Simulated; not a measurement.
# InMe2F (C₂H₆FIn): one molecule under many settings

How do the results and run time of InMe2F (C₂H₆FIn) respond when the settings are drawn wide?

Program: an electronic-structure code, Gaussian basis. Level of theory: the settings change from run to run. These are calculated values, not measurements.

3 further runs of the same task are left out: 1 that didn't finish, 2 set aside as unsound or not needed.

## (1) The molecule

An earlier B3LYP-D4/def2-SVP relaxation fixed the geometry. In takes a core potential in def2 sets; no spin-orbit term is included.

10 atoms, charge 0, spin multiplicity 1.

Atoms are counted from 1 here; the program's logs count them from 0.

Bond lengths: In1–C2 2.166 Å, In1–C6 2.166 Å, In1–F10 1.993 Å, C2–H3 1.100 Å, C2–H4 1.100 Å, C2–H5 1.098 Å, C6–H7 1.100 Å, C6–H8 1.100 Å, C6–H9 1.098 Å. Angles: C2–In1–C6 141.5°, C2–In1–F10 109.3°, C6–In1–F10 109.3°, In1–C2–H3 109.8°, In1–C2–H4 110.3°, In1–C2–H5 108.6°, H3–C2–H4 108.7°, H3–C2–H5 109.6°, H4–C2–H5 109.8°, In1–C6–H7 109.8°, In1–C6–H8 110.3°, In1–C6–H9 108.6°, H7–C6–H8 108.7°, H7–C6–H9 109.6°, H8–C6–H9 109.8°.

## (2) wB97X-V/def2-mTZVP

This run has finite nuclei.

in.yaml

```yaml
crystal:
  periodic: [false, false, false]
  atoms:
    - {symbol: In, position_ang: [-0.223763, -0.383664, 0.001628]}
    - {symbol: C, position_ang: [1.902632, -0.796770, -0.003479]}
    - {symbol: H, position_ang: [2.356596, -0.425081, 0.927178]}
    - {symbol: H, position_ang: [2.385690, -0.297113, -0.855972]}
    - {symbol: H, position_ang: [2.047993, -1.883084, -0.076875]}
    - {symbol: C, position_ang: [-1.630300, 1.263654, 0.002397]}
    - {symbol: H, position_ang: [-1.537903, 1.832033, -0.935057]}
    - {symbol: H, position_ang: [-1.426563, 1.939061, 0.846191]}
    - {symbol: H, position_ang: [-2.646758, 0.856136, 0.087955]}
    - {symbol: F, position_ang: [-1.227614, -2.105182, 0.006043]}
basis:
  gaussian: {orbitals: def2-mTZVP, nuclear_model: gaussian}
hamiltonian: {xc: {name: wB97X-V}}
scf: {omitted_lower_state_checks: [starts]}
```

Started as:

```bash
dft run in.yaml --threads 4 --pin off --events-out ev --progress --plain --max-ram 3916MiB
```

The program printed:

```text
Functional definition: wB97X-V
  name "wB97X-V"
  cite "Mardirossian & Head-Gordon, Phys. Chem. Chem. Phys. 16, 9904 (2014) doi:10.1039/C3CP54374A"
  cite "Becke, J. Chem. Phys. 107, 8554 (1997) doi:10.1063/1.475007"
  cite "Vydrov & Van Voorhis, J. Chem. Phys. 133, 244103 (2010) doi:10.1063/1.3521275"
  parameter omega = 0.3/bohr
  parameter cx = 0.167
  parameter cx1 = 0.603
  parameter cx2 = 1.194
  parameter css0 = 0.556
  parameter css1 = -0.257
  parameter cos0 = 1.219
  parameter cos1 = -1.850
  parameter b = 6.0
  parameter c = 0.01
  exchange = spin_sum(e_x_unif_sr(omega)*poly(b97_u_x, 1 - cx, cx1, cx2)) + cx*exact_x_sr(omega) + exact_x_lr(omega)
  correlation = spin_sum(e_c_pw_same_spin*poly(b97_u_same, css0, css1))
      + integral(e_c_pw_opposite_spin*poly(b97_u_opposite, cos0, cos1)) + vv10(b, c)
these checks for a lower state are left out or cut short: starts
1186 factors; their error is unknown
318 factors; integrals over basis functions are off by at most 5.9e-6 eV
mean field evaluation 1: about -10056.1532 eV, gradient 6.0e1 eV
mean field evaluation 2: about -10056.3530 eV, gradient 6.7e1 eV
mean field evaluation 4: about -10063.0947 eV, gradient 1.8e0 eV
mean field evaluation 8: about -10063.1102 eV, gradient 2.5e-2 eV
mean field evaluation 16: about -10063.0970 eV, gradient 5.7e-5 eV
mean field -10063.09696125 eV, -369.8119923137 hartree, gradient 1.1e-5 eV, S^2 0.000000; 0 other end points of the search recorded, 0 dependent functions left out
reference -10063.09695841 eV, -369.8119922096 hartree; 24, 24 occupied and 87, 87 virtual orbitals, 1186 factors
Total energy: -10063.09695841 eV, -369.8119922096 hartree
Checks for a lower state left out: starts
```

Run time: 6 s. Hardware: 4 threads of Intel Xeon at 2.50GHz, shared host.

## (3) SPW92/def2-mTZVP

in.yaml, as its differences from that of step 2:

```diff
@@ -14,4 +14,5 @@
 basis:
-  gaussian: {orbitals: def2-mTZVP, nuclear_model: gaussian}
-hamiltonian: {xc: {name: wB97X-V}}
+  gaussian: {orbitals: def2-mTZVP}
+hamiltonian: {xc: {name: SPW92}}
 scf: {omitted_lower_state_checks: [starts]}
+output: {forces: true}
```

Same command.

The program printed:

```text
Functional definition: SPW92
  name "SPW92"
  cite "Dirac, Proc. Camb. Phil. Soc. 26, 376 (1930) doi:10.1017/S0305004100016108"
  cite "Slater, Phys. Rev. 81, 385 (1951) doi:10.1103/PhysRev.81.385"
  cite "Perdew & Wang, Phys. Rev. B 45, 13244 (1992) doi:10.1103/PhysRevB.45.13244"
  exchange = slater_x
  correlation = pw_c
these checks for a lower state are left out or cut short: starts
1139 factors; their error is unknown
mean field evaluation 1: about -9995.6892 eV, gradient 1.0e2 eV
mean field evaluation 2: about -9934.0715 eV, gradient 1.9e2 eV
mean field evaluation 4: about -10017.9151 eV, gradient 1.3e1 eV
mean field evaluation 8: about -10018.2397 eV, gradient 1.5e-1 eV
mean field evaluation 16: about -10018.1866 eV, gradient 5.5e-4 eV
mean field -10018.18657853 eV, -368.1615661904 hartree, gradient 7.9e-6 eV, S^2 0.000000; 0 other end points of the search recorded, 0 dependent functions left out
the calculation of the forces begins
reference -10018.18663648 eV, -368.1615683199 hartree; 24, 24 occupied and 87, 87 virtual orbitals, 1139 factors
Total energy: -10018.18663648 eV, -368.1615683199 hartree
Atom 0 at    -0.223763    -0.383664     0.001628 Å, force     0.142549     0.243380    -0.001182 eV/Å
Atom 1 at     1.902632    -0.796770    -0.003479 Å, force    -0.486350     0.063820     0.000774 eV/Å
Atom 2 at     2.356596    -0.425081     0.927178 Å, force    -0.009673    -0.000884    -0.012405 eV/Å
Atom 3 at     2.385690    -0.297113    -0.855972 Å, force    -0.014966     0.000203     0.012492 eV/Å
Atom 4 at     2.047993    -1.883084    -0.076875 Å, force    -0.026024     0.010456     0.002837 eV/Å
Atom 5 at    -1.630300     1.263654     0.002397 Å, force     0.294474    -0.391165     0.000034 eV/Å
Atom 6 at    -1.537903     1.832033    -0.935057 Å, force     0.003913    -0.008722     0.012439 eV/Å
Atom 7 at    -1.426563     1.939061     0.846191 Å, force     0.008107    -0.013244    -0.011869 eV/Å
Atom 8 at    -2.646758     0.856136     0.087955 Å, force     0.021589    -0.017866    -0.003017 eV/Å
Atom 9 at    -1.227614    -2.105182     0.006043 Å, force     0.066382     0.114021    -0.000103 eV/Å
Dipole moment:     0.389058     0.667313    -0.001816 e Å
Checks for a lower state left out: starts
```

Run time: 1.4 s. Hardware: 4 threads of Intel Xeon at 2.50GHz, shared host.

Largest force 0.491 eV/Å, dipole 3.71 D.

## (4) wB97/def2-mTZVP

in.yaml, as its differences from that of step 3:

```diff
@@ -15,3 +15,3 @@
   gaussian: {orbitals: def2-mTZVP}
-hamiltonian: {xc: {name: SPW92}}
+hamiltonian: {xc: {name: wB97}}
 scf: {omitted_lower_state_checks: [starts]}
```

The command is unchanged.

The program printed:

```text
Functional definition: wB97
  name "wB97"
  cite "Chai & Head-Gordon, J. Chem. Phys. 128, 084106 (2008) doi:10.1063/1.2834918"
  cite "Becke, J. Chem. Phys. 107, 8554 (1997) doi:10.1063/1.475007"
  parameter omega = 0.4/bohr
  parameter cx1 = 1.13116
  parameter cx2 = -2.74915
  parameter cx3 = 12.0900
  parameter cx4 = -5.71642
  parameter css1 = -2.55352
  parameter css2 = 11.8926
  parameter css3 = -26.9452
  parameter css4 = 17.0927
  parameter cos1 = 3.99051
  parameter cos2 = -17.0066
  parameter cos3 = 1.07292
  parameter cos4 = 8.88211
  # The coefficients of nought are those of the uniform gas.
  exchange = spin_sum(e_x_unif_sr(omega)*poly(b97_u_x, 1, cx1, cx2, cx3, cx4)) + exact_x_lr(omega)
  correlation = spin_sum(e_c_pw_same_spin*poly(b97_u_same, 1, css1, css2, css3, css4))
      + integral(e_c_pw_opposite_spin*poly(b97_u_opposite, 1, cos1, cos2, cos3, cos4))
these checks for a lower state are left out or cut short: starts
1139 factors; their error is unknown
393 factors; integrals over basis functions are off by at most 1.6e-5 eV
mean field evaluation 1: about -10059.0120 eV, gradient 5.8e1 eV
mean field evaluation 2: about -10059.0567 eV, gradient 6.7e1 eV
mean field evaluation 4: about -10065.4187 eV, gradient 1.9e0 eV
mean field evaluation 8: about -10065.4184 eV, gradient 4.7e-2 eV
mean field evaluation 16: about -10065.3591 eV, gradient 6.9e-5 eV
mean field -10065.35905712 eV, -369.8951228036 hartree, gradient 6.9e-5 eV, S^2 0.000000; 0 other end points of the search recorded, 0 dependent functions left out
the calculation of the forces begins
reference -10065.35904228 eV, -369.8951222584 hartree; 24, 24 occupied and 87, 87 virtual orbitals, 1139 factors
Total energy: -10065.35904228 eV, -369.8951222584 hartree
Atom 0 at    -0.223763    -0.383664     0.001628 Å, force     0.167346     0.285758    -0.001273 eV/Å
Atom 1 at     1.902632    -0.796770    -0.003479 Å, force    -0.372601     0.109732     0.004967 eV/Å
Atom 2 at     2.356596    -0.425081     0.927178 Å, force    -0.045812    -0.131509    -0.281348 eV/Å
Atom 3 at     2.385690    -0.297113    -0.855972 Å, force    -0.058044    -0.168987     0.257917 eV/Å
Atom 4 at     2.047993    -1.883084    -0.076875 Å, force     0.012371     0.310910     0.022534 eV/Å
Atom 5 at    -1.630300     1.263654     0.002397 Å, force     0.278171    -0.269480    -0.005109 eV/Å
Atom 6 at    -1.537903     1.832033    -0.935057 Å, force    -0.089650    -0.101734     0.283176 eV/Å
Atom 7 at    -1.426563     1.939061     0.846191 Å, force    -0.119938    -0.136615    -0.254934 eV/Å
Atom 8 at    -2.646758     0.856136     0.087955 Å, force     0.264048     0.163233    -0.026300 eV/Å
Atom 9 at    -1.227614    -2.105182     0.006043 Å, force    -0.035892    -0.061307     0.000371 eV/Å
Dipole moment:     0.399228     0.684762    -0.001768 e Å
Checks for a lower state left out: starts
```

It took 4.7 s on 4 threads of Intel Xeon at 2.50GHz, shared host.

Largest force 0.388 eV/Å, dipole 3.81 D.

## (5) The runs in one table

| level | charge | multiplicity | geometry | functions | energy (eV) | time |
| --- | --- | --- | --- | --- | --- | --- |
| wB97X-V/def2-mTZVP | 0 | 1 | relaxed | 111 | -10063.097 | 6 s |
| SPW92/def2-mTZVP | 0 | 1 | relaxed | 111 | -10018.187 | 1.4 s |
| wB97/def2-mTZVP | 0 | 1 | relaxed | 111 | -10065.359 | 4.7 s |

## (6) Outcome

| quantity | value |
| --- | --- |
| runs | 3 |
| quickest | SPW92/def2-mTZVP, 1.4 s |
| slowest | wB97X-V/def2-mTZVP, 6 s |
| spread of total energies, same state and geometry | 47.2 eV |
| dipole, same state and geometry | 3.71 to 3.81 D |

In words: Run time spans a factor of 4, from SPW92/def2-mTZVP to wB97X-V/def2-mTZVP. The jobs differ in tasks and options as well as level. Total energies at one charge and spin differ by 47 eV between levels, so only differences within one level mean anything. At the B3LYP-D4/def2-SVP geometry and in the same state, runs without warnings or point charges leave forces up to 0.49 eV/Å (SPW92/def2-mTZVP).
